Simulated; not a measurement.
# Nb2O5: field gradients as cell or settings change

More tests of how the quadrupolar parameters of Nb2O5 respond to changes of cell, atoms or settings. The cell is a COD entry. Planned: ions relaxed at fixed cell; a check of method with width; functional r2SCAN at the relaxed positions; a check of algorithm with beta with grid.

Program: an electronic-structure code. Level of theory: DFT, PBE, plane-wave PAW, default files, scalar-relativistic, as far as a step names no other. These are calculated values, not measurements.

### 1 The starting structure

Symmetry: C2/c, No. 15, monoclinic system. The conventional cell has a = 12.730 Å, b = 4.880 Å, c = 5.560 Å, α = 90.00°, β = 105.05°, γ = 90.00°. Nb (site symmetry 1) is surrounded by 6 O at 1.81 to 2.19 Å. O (site symmetry 1) is surrounded by 2 Nb at 1.81 to 2.06 Å. Around O (site symmetry 1) lie 3 Nb at 1.94 to 2.19 Å. O (site symmetry 2) is surrounded by 2 Nb at 1.91 Å.

As a file:

```cif
data_structure
_symmetry_space_group_name_H-M 'C2/c'
_symmetry_Int_Tables_number 15
_cell_length_a 12.7300
_cell_length_b 4.8800
_cell_length_c 5.5600
_cell_angle_alpha 90.000
_cell_angle_beta 105.050
_cell_angle_gamma 90.000
_cell_volume 333.55
loop_
_atom_site_label
_atom_site_type_symbol
_atom_site_symmetry_multiplicity
_atom_site_Wyckoff_symbol
_atom_site_fract_x
_atom_site_fract_y
_atom_site_fract_z
_atom_site_occupancy
Nb1 Nb 8 f 0.14000 0.76200 0.24900 1
O1 O 8 f 0.38900 0.94600 0.03100 1
O2 O 8 f 0.29500 0.57400 0.37500 1
O3 O 4 e 0.00000 0.90100 0.25000 1
```

The earlier run gave: gap on the mesh 2.68 eV, largest force 0.390 eV/Å, pressure 5.6 GPa.

Like atoms gathered into sites:

| site | atoms | first shell | V_zz (10²¹ V/m²) | η | C_Q (MHz) |
| --- | --- | --- | --- | --- | --- |
| Nb | 1, 2, 3, 4 | 6 O at 1.81–2.19 Å | 6.60 | 0.50 | -51.1 (⁹³Nb) |
| O5 | 5, 6, 7, 8 | 2 Nb at 1.81–2.06 Å, angle 154° | 1.07 | 0.88 | -0.662 (¹⁷O) |
| O9 | 9, 10, 11, 12 | 3 Nb at 1.94–2.19 Å | -3.38 | 0.25 | 2.09 (¹⁷O) |
| O13 | 13, 14 | 2 Nb at 1.91 Å, angle 138°; also 2 Nb at 3.32 Å | -2.04 | 0.90 | 1.26 (¹⁷O) |

C_Q = eQV_zz/h, which is 24.18 MHz for Q = 1 b and V_zz = 10²¹ V/m²; η = (V_xx − V_yy)/V_zz. Nuclear quadrupole moments: year-2017 set (Pyykkö).

### 2 Ions relaxed at fixed cell

input.yaml

```yaml
crystal:
  lattice:
    - [6.365, -2.44, 0.0]
    - [6.365, 2.44, 0.0]
    - [-1.44372, 0.0, 5.36929]
  atoms:
    - { symbol: Nb, position: [0.378, 0.902, 0.749] }
    - { symbol: Nb, position: [0.098, 0.622, 0.751] }
    - { symbol: Nb, position: [0.622, 0.098, 0.251] }
    - { symbol: Nb, position: [0.902, 0.378, 0.249] }
    - { symbol: O, position: [0.443, 0.335, 0.531] }
    - { symbol: O, position: [0.665, 0.557, 0.969] }
    - { symbol: O, position: [0.557, 0.665, 0.469] }
    - { symbol: O, position: [0.335, 0.443, 0.031] }
    - { symbol: O, position: [0.721, 0.869, 0.875] }
    - { symbol: O, position: [0.131, 0.279, 0.625] }
    - { symbol: O, position: [0.279, 0.131, 0.125] }
    - { symbol: O, position: [0.869, 0.721, 0.375] }
    - { symbol: O, position: [0.099, 0.901, 0.75] }
    - { symbol: O, position: [0.901, 0.099, 0.25] }
kpoints:
  mp_grid: { grid: [5, 5, 5] }
scf:
  occupations: { method: fermi_dirac, width: 0.02 }
hamiltonian:
  xc: pbe
  pseudopotentials: { kind: paw }
output:
  forces: true
  stress: true
  populations: true
  efg:
    quadrupole_moments_barn: { Nb: -0.32, O: -0.02558 }
    contact_densities: true
  write_density: true
  write_potential: true
  elf: true
  volumetric_format: npy
relax:
  f_tol: 0.02
  max_steps: 60
```

On the command line:

```console
$ dft run input.yaml --threads 4 --pin off --max-ram 8192MiB --backend cpu --events-out ev --progress --plain --runs-dir out
```

Log:

```text
Warning: output.stress: scf.convergence.dr2_threshold = 1e-7 eV (the SCF's general default) is looser than the 1.4e-9 eV advised for a printed stress (1e-10 eV for each atom of the cell: 14). What an SCF threshold leaves in a stress goes as its square root, and in the free energy as the threshold itself, and one threshold admits the most on a small cell: of the crystals measured, under no hybrid functional and no lock of the moments, on runs that ended without the residual-converged pass, on stresses that held no estimate of that error, the worst erred by over 100 MPa in a component at 1e-7 eV an atom and by under 5 at 1e-10. Every solve of this run answers to scf.convergence.dr2_threshold, and the tensor of one is reported: a single SCF on the reported geometry and on this run's grids (its basis.xc_grid and basis.ecutrho_ratio typed), with scf.convergence.dr2_threshold at 1.4e-9 eV or tighter, prints it and tightens no other solve. Else set scf.convergence.dr2_threshold to 1.4e-9 eV or tighter. The threshold is an SCF's pass mark: one that does not reach it within its budget of iterations ends unconverged, or closes short of it on a stop that the run arms, and scf.convergence.dr2_threshold's page says what that costs each kind of run
Warning: RAYON_NUM_THREADS=4 ignored (pool sized by the plan → 4); use --threads N
Nb: output.efg is read without spin–orbit coupling, which moves field gradients at and beside such atoms by some per cent and up to a factor of two; PAW files take it under magnetization.noncollinear and magnetization.spin_orbit
Engine: dft, x86_64-unknown-linux-gnu
Pseudopotentials: kind: paw
Pseudopotential: Nb, paw, valence charge 13, recommended cutoff 420 eV (normal), Nb.paw
Pseudopotential: O, paw, valence charge 6, recommended cutoff 420 eV (normal), O.paw
Functional definition: PBE
  parameter kappa = 0.804
  parameter beta = 0.06672455060314922
  exchange = pbe_x(kappa = kappa, mu = beta*pi^2/3)
  correlation = pbe_c(beta = beta)
Crystal: 14 atoms, lattice volume = 166.777 Å³
Basis set: ecut = 420 eV, 3265 PW (Γ), exchange–correlation on 96×96×80 points (8 copies of the dense FFT grid, shifted against one another)
Bands: 70, of which v1, the nominal top of the filled ones, is band 56 counted from 1 (55 counted from 0)
Symmetry: 4 space group operations
Space group: C2/c (ITA 15), of the structure as read, at distance tolerance 5.5e-5 Å
k-points: 39 of 125
Non-local potential: Nb, projectors of the file, l = 0: 3, l = 1: 2, l = 2: 2, l = 3: 1
Non-local potential: O, projectors of the file, l = 0: 2, l = 1: 2, l = 2: 1
PAW form: soft (Blöchl's): semilocal exchange-correlation on the pseudo side does not see the compensation charge
PAW one-centre angular grid: Nb, 590 points (default); XC on 64 Gauss nodes
PAW one-centre angular grid: O, 110 points (default); XC on 64 Gauss nodes
Initial density: superposition of atomic densities (neutral atoms: chi_scale 0, normalization atom), corrected by the library's trained network
Initial wavefunctions: pseudopotential atomic-orbital guess
Functional: x = pbe(κ = 0.804, μ = 0.2195149727645171), c = pbe(β = 0.06672455060314922)
SCF iter   1: F=—  HF=-23895.724984 eV  |F-HF|=—  |Δ(HF+E_count)|=         —  Δρ=5.51e-3  dr2=4.32e-2  ethr=1.77e-3  ⟨swp⟩=6.0  Hψ=10073  notcnv=0  defer=74
preconditioner: auto → Resta (q_TF=auto, 2.553 Å⁻¹)  ε∞=6.8  [insulator: Δε(μ)=2.630 eV  Ē_g=10.647 eV  σ=0.020 eV  W_gap=1.00  n_scr=40 (ndim 8)  ℏωp=25.7 eV  f_vac=0.042  D(μ)=0.00/eV (n_scr^D=0)  ε∞_Penn≈6.8]
SCF iter   2: F=—  HF=-23895.722832 eV  |F-HF|=—  |Δ(HF+E_count)|=   2.15e-3  Δρ=2.93e-3  dr2=7.03e-3  ethr=3.86e-5  ⟨swp⟩=2.0  Hψ=4634  notcnv=0  defer=293
SCF iter   3: F=—  HF=-23895.722670 eV  |F-HF|=—  |Δ(HF+E_count)|=   1.62e-4  Δρ=1.38e-3  dr2=1.50e-3  ethr=6.28e-6  ⟨swp⟩=2.0  Hψ=3982  notcnv=0  defer=293
SCF iter   4: F=—  HF=-23895.723174 eV  |F-HF|=—  |Δ(HF+E_count)|=   5.04e-4  Δρ=3.89e-4  dr2=2.27e-4  ethr=1.34e-6  ⟨swp⟩=2.5  Hψ=3864  notcnv=0  defer=293
SCF iter   5: F=—  HF=-23895.723194 eV  |F-HF|=—  |Δ(HF+E_count)|=   1.97e-5  Δρ=1.24e-4  dr2=2.98e-5  ethr=2.03e-7  ⟨swp⟩=2.0  Hψ=3793  notcnv=0  defer=293
SCF iter   6: F=-23895.723200 eV  HF=-23895.723199 eV  |F-HF|=8.22e-7  |Δ(HF+E_count)|=   5.88e-6  Δρ=3.79e-5  dr2=2.89e-6  ethr=8.93e-9  ⟨swp⟩=10.0  Hψ=19608  notcnv=0
SCF 1 converged in 6 iterations: F = -23895.723200 eV  dr2 = 2.89e-6
relax step   1: F+E_penalty+E_count = -23895.72320031 eV  Δ(F+E_penalty+E_count) = +0.000e0 eV  max|allowed force component| = 3.353e-1 eV/Å  Δτ_max = 0.0000 Å  (6 SCF iters, dr2 threshold 1.00e-5 eV, accepted)
[... 11 lines left out ...]
relax step   2: F+E_penalty+E_count = -23895.74948302 eV  Δ(F+E_penalty+E_count) = -2.628e-2 eV  max|allowed force component| = 1.294e-1 eV/Å  Δτ_max = 0.0405 Å  (6 SCF iters, dr2 threshold 7.03e-6 eV, accepted)
[... 7 lines left out ...]
relax step   3: F+E_penalty+E_count = -23895.75319554 eV  Δ(F+E_penalty+E_count) = -3.713e-3 eV  max|allowed force component| = 5.335e-2 eV/Å  Δτ_max = 0.0059 Å  (5 SCF iters, dr2 threshold 1.05e-6 eV, accepted)
[... 8 lines left out ...]
relax step   4: F+E_penalty+E_count = -23895.75465344 eV  Δ(F+E_penalty+E_count) = -1.458e-3 eV  max|allowed force component| = 2.685e-2 eV/Å  Δτ_max = 0.0061 Å  (6 SCF iters, dr2 threshold 4.24e-7 eV, accepted)
[... 8 lines left out ...]
relax step   5: F+E_penalty+E_count = -23895.75481216 eV  Δ(F+E_penalty+E_count) = -1.587e-4 eV  max|allowed force component| = 9.469e-3 eV/Å  Δτ_max = 0.0034 Å  (6 SCF iters, accepted)
NSCF: frozen V_eff on 39 k-points
the band table was solved once a step of the walk had ended and its energy, with any forces and stress, was formed, with the checks that follow a solve (12696 applications of the Hamiltonian). They found nothing against the state; the energy, forces and stress were not computed again (output.eigenvalues in the input reference)
SCF converged after 6 iterations
Free energy (F): -23895.754812 eV
Harris-Foulkes:  -23895.754812 eV  (|F-HF|=1.31e-8)
Internal energy: -23895.754812 eV  (E = F + TS)
E sigma→0 (E₀):  -23895.754812 eV
Fermi energy:    9.817230 eV
--- Per-component energies (eV) ---
  E_band       = -703.839366
  E_kinetic    = 3327.644011
  E_local      = -7422.117070  (includes V_loc(G=0)·N_el)
  E_nonlocal   = 938.124359
  E_hartree    = 2512.057268
  E_xc         = -1439.785022
  E_vxc        = -1792.301404  (∫ρ·V_xc dr)
  E_paw        = -13867.796921  (= ΣΔE_a)
  E_vpaw       = -779.327650  (= ΣTr[D̂ρ^β])
  E_aug_tail   = 0.024599  (compensation charges beyond the density's cutoff)
  E_ewald      = -7943.906037
  E_smearing   = -0.000000  (= −TS)
  E_closure    = 0.000000  (closes the sum)
  Σ components = -23895.754812   (vs F -23895.754812, Δ=0.00e0)
--- Forces (eV/Å), atoms counted from 1 ---
  atom   1  Nb     0.00498869     0.00337107     0.00946854
  atom   2  Nb    -0.00498869     0.00337107    -0.00946854
  atom   3  Nb    -0.00498869    -0.00337107    -0.00946854
  atom   4  Nb     0.00498869    -0.00337107     0.00946854
  atom   5  O      0.00090120     0.00271301     0.00547327
  atom   6  O     -0.00090120     0.00271301    -0.00547327
  atom   7  O     -0.00090120    -0.00271301    -0.00547327
  atom   8  O      0.00090120    -0.00271301     0.00547327
  atom   9  O     -0.00379371     0.00044916    -0.00032856
  atom  10  O      0.00379371     0.00044916     0.00032856
  atom  11  O      0.00379371    -0.00044916     0.00032856
  atom  12  O     -0.00379371    -0.00044916    -0.00032856
  atom  13  O      0.00000000     0.00010142     0.00000000
  atom  14  O      0.00000000    -0.00010142     0.00000000
  max |Σ_I F_I| component: 0.00e0 eV/Å
--- Stress (GPa, compression-positive) ---
        5.705736       0.000000      -0.054221
        0.000000       4.926196       0.000000
       -0.054221       0.000000       4.789332
  P = ⅓ Tr σ = 5.1404 GPa (51.404 kbar)
--- PAW observables at the nuclei: V_zz in 10²¹ V/m², potentials from the cell's mean, atoms counted from 1 ---
  atom   1  Nb V_zz =    +6.191243   η = 0.4739   by run symmetry: allowed   C_q = -47.9051 MHz
            electrostatic potential = -6134.134943 V   contact ρ = 540933.166376 e/Å³
  atom   2  Nb V_zz =    +6.191243   η = 0.4739   by run symmetry: allowed   C_q = -47.9051 MHz
            electrostatic potential = -6134.134943 V   contact ρ = 540933.166376 e/Å³
  atom   3  Nb V_zz =    +6.191243   η = 0.4739   by run symmetry: allowed   C_q = -47.9051 MHz
            electrostatic potential = -6134.134943 V   contact ρ = 540933.166376 e/Å³
  atom   4  Nb V_zz =    +6.191243   η = 0.4739   by run symmetry: allowed   C_q = -47.9051 MHz
            electrostatic potential = -6134.134943 V   contact ρ = 540933.166376 e/Å³
  atom   5  O  V_zz =    +1.244108   η = 0.5938   by run symmetry: allowed   C_q = -0.7695 MHz
            electrostatic potential = -625.276572 V   contact ρ = 2158.661064 e/Å³
  atom   6  O  V_zz =    +1.244108   η = 0.5938   by run symmetry: allowed   C_q = -0.7695 MHz
            electrostatic potential = -625.276572 V   contact ρ = 2158.661064 e/Å³
  atom   7  O  V_zz =    +1.244108   η = 0.5938   by run symmetry: allowed   C_q = -0.7695 MHz
            electrostatic potential = -625.276572 V   contact ρ = 2158.661064 e/Å³
  atom   8  O  V_zz =    +1.244108   η = 0.5938   by run symmetry: allowed   C_q = -0.7695 MHz
            electrostatic potential = -625.276572 V   contact ρ = 2158.661064 e/Å³
  atom   9  O  V_zz =    -3.372618   η = 0.3054   by run symmetry: allowed   C_q = +2.0860 MHz
            electrostatic potential = -625.164246 V   contact ρ = 2157.130260 e/Å³
  atom  10  O  V_zz =    -3.372618   η = 0.3054   by run symmetry: allowed   C_q = +2.0860 MHz
            electrostatic potential = -625.164246 V   contact ρ = 2157.130260 e/Å³
  atom  11  O  V_zz =    -3.372618   η = 0.3054   by run symmetry: allowed   C_q = +2.0860 MHz
            electrostatic potential = -625.164246 V   contact ρ = 2157.130260 e/Å³
  atom  12  O  V_zz =    -3.372618   η = 0.3054   by run symmetry: allowed   C_q = +2.0860 MHz
            electrostatic potential = -625.164246 V   contact ρ = 2157.130260 e/Å³
  atom  13  O  V_zz =    -2.138600   η = 0.8745   by run symmetry: allowed   C_q = +1.3228 MHz
            electrostatic potential = -625.162458 V   contact ρ = 2158.271449 e/Å³
  atom  14  O  V_zz =    -2.138600   η = 0.8745   by run symmetry: allowed   C_q = +1.3228 MHz
            electrostatic potential = -625.162458 V   contact ρ = 2158.271449 e/Å³
--- Band table (eV; the first three rows and the last of 39) ---
  k-point 0: bands = ["-46.0600", "-46.0415", "-46.0408", "-46.0370", "-22.4643", "-22.4360", "-22.4328", "-22.4107", "-22.3489", "-22.2809", "-22.1924", "-22.1481", "-22.1479", "-22.1336", "-22.1146", "-22.0860", "-9.0728", "-8.3836", "-8.3126", "-8.1509", "-7.7929", "-7.6706", "-7.4176", "-7.2338", "-7.1693", "-7.1481", "3.2808", "3.3746", "3.7473", "3.7955", "4.0461", "4.0663", "4.1306", "4.3899", "4.5163", "5.1301", "5.1659", "5.3093", "5.3278", "6.1551", "6.2227", "6.3399", "6.7331", "6.7348", "6.9058", "6.9453", "6.9742", "7.0707", "7.2542", "7.3137", "7.5463", "7.7139", "7.7878", "7.9007", "8.0469", "8.4436", "11.7466", "11.7977", "12.0963", "12.2386", "12.3432", "12.5007", "12.7499", "13.0100", "13.1820", "13.3593", "13.9637", "14.3194", "15.0436", "15.5331"]
[... 3 lines left out ...]
--- Relaxed structure (5 steps of the walk, 5 accepted, 0 SCFs on fresh bases) ---
  F+E_penalty+E_count = -23895.75481216 eV   max|allowed force component| = 9.469e-3 eV/Å
  atoms:
    - { symbol: Nb, position: [0.38099457011629384, 0.8982385097186779, 0.7479010793898104] }
    - { symbol: Nb, position: [0.10176149028132228, 0.6190054298837062, 0.7520989206101898] }
    - { symbol: Nb, position: [0.6190054298837063, 0.1017614902813223, 0.25209892061018974] }
    - { symbol: Nb, position: [0.8982385097186778, 0.3809945701162938, 0.24790107938981032] }
    - { symbol: O, position: [0.44846897409654474, 0.3359148823426076, 0.5333598551534595] }
    - { symbol: O, position: [0.6640851176573928, 0.5515310259034554, 0.9666401448465407] }
    - { symbol: O, position: [0.5515310259034554, 0.6640851176573926, 0.46664014484654054] }
    - { symbol: O, position: [0.3359148823426075, 0.4484689740965447, 0.03335985515345938] }
    - { symbol: O, position: [0.721998896790388, 0.8665040129260876, 0.8718171234662603] }
    - { symbol: O, position: [0.13349598707391247, 0.2780011032096122, 0.6281828765337398] }
    - { symbol: O, position: [0.27800110320961213, 0.13349598707391241, 0.1281828765337398] }
    - { symbol: O, position: [0.8665040129260875, 0.7219988967903879, 0.3718171234662602] }
    - { symbol: O, position: [0.09711766935535672, 0.9028823306446433, 0.7500000000000001] }
    - { symbol: O, position: [0.9028823306446433, 0.09711766935535673, 0.25] }
--- Löwdin populations: 14 sites ---
  site symbol       q [e]
     0     Nb     11.4439
     1     Nb     11.4439
     2     Nb     11.4439
     3     Nb     11.4439
     4      O      6.4947
     5      O      6.4947
     6      O      6.4947
     7      O      6.4947
     8      O      6.6524
     9      O      6.6524
    10      O      6.6524
    11      O      6.6524
    12      O      6.5385
    13      O      6.5385
  spilling = 0.004990 (of n_electrons = 112.000000)
```

It took 21 s on 4 threads of Intel Xeon Platinum 8488C (Sapphire Rapids), shared host; peak memory 0.9 GiB.

Step by step:

```tsv
step	energy change (eV)	largest force component (eV/Å)
1	0.0000	0.335
2	-0.0263	0.129
3	-0.0300	0.053
4	-0.0315	0.027
5	-0.0316	0.009
```

Largest displacement: 0.041 Å (atom 5 and its like, O); mean 0.024 Å.

State: gap on the mesh 2.73 eV, largest force 0.011 eV/Å, pressure 5.1 GPa.

Beside the values of step 1 (V_zz in 10²¹ V/m²):

```tsv
site	atoms	V_zz, PBE	V_zz, PBE relaxed	η, PBE	η, PBE relaxed
Nb	1, 2, 3, …	6.60	6.19	0.50	0.47
O5	5, 6, 7, …	1.07	1.24	0.88	0.59
O9	9, 10, 11, …	-3.38	-3.37	0.25	0.31
O13	13, 14	-2.04	-2.14	0.90	0.87
```

Site by site (atoms counted from 1):

```tsv
site	atoms	first shell	V_zz (10²¹ V/m²)	η	C_Q (MHz)
Nb	1, 2, 3, 4	6 O at 1.80–2.22 Å	6.19	0.47	-47.9 (⁹³Nb)
O5	5, 6, 7, 8	2 Nb at 1.80–2.06 Å, angle 152°	1.24	0.59	-0.770 (¹⁷O)
O9	9, 10, 11, 12	3 Nb at 1.95–2.22 Å	-3.37	0.31	2.09 (¹⁷O)
O13	13, 14	2 Nb at 1.91 Å, angle 137°; also 2 Nb at 3.32 Å	-2.14	0.87	1.32 (¹⁷O)
```

Direction of the V_zz axis (Cartesian unit vector):

```tsv
site	atom	x	y	z
Nb	1	0.49	-0.42	0.77
O5	5	-0.54	0.81	0.23
O9	9	0.39	0.70	-0.60
O13	13	-0.43	0.00	0.90
```

The sizes of the gradients above 0.15 moved by 6 % in the median, 16 % at the site that moves most (small gradients counted from 0.15; O5, 1.07 to 1.24).

The maps below are laid out on this run's own conventional cell (a, b, c = 12.730, 4.880, 5.560 Å).

Density in a lattice plane of the grid's cell (edges 12.73 and 4.88 Å, at 0.248 of the third edge), which holds Nb and O.

Ten even steps from ' ' (0.02 e/Å³) to '@' (7.26 e/Å³):
```
          ....  ::--          --::  ....        
              ..****--  ..  --****..            
                --==..--@@--..==--              
              ..      ..==..      ..            
      --::  ....                  ....  ::--    
..  --****..                          ..****--  
@@--..==--                              --==..--
==..      ..                          ..      ..
```
Columns run along the first of these edges and rows up along the second, over one cell in 24 and 8 even steps from the bottom left corner. Atoms in the plane (fractional): Nb at (0.36, 0.74), Nb at (0.86, 0.24), Nb at (0.14, 0.24), Nb at (0.64, 0.74), O at (0.00, 0.10), O at (0.50, 0.60).

ELF in the same plane.

Ten even steps from '0' (0.01) to '9' (0.82):
```
630189928930103982997103
000015257375957375241000
012000128939393982100121
011002893029992049820011
103982997103630189928930
957375241000000015257375
393982100121012000128939
992049820011011002893029
```
Columns run along the first of these edges and rows up along the second, over one cell in 24 and 8 even steps from the bottom left corner. Atoms in the plane (fractional): Nb at (0.36, 0.74), Nb at (0.86, 0.24), Nb at (0.14, 0.24), Nb at (0.64, 0.74), O at (0.00, 0.10), O at (0.50, 0.60).

Both are smooth fields of the valence electrons: close to the nuclei they are not physical.

The highest ELF values outside the cores: 0.84 in the shell around O, 0.6 Å from O; 0.84 beside O, off the lines to its neighbours, 0.7 Å from O.

(Part 1 of 4 ends here.)
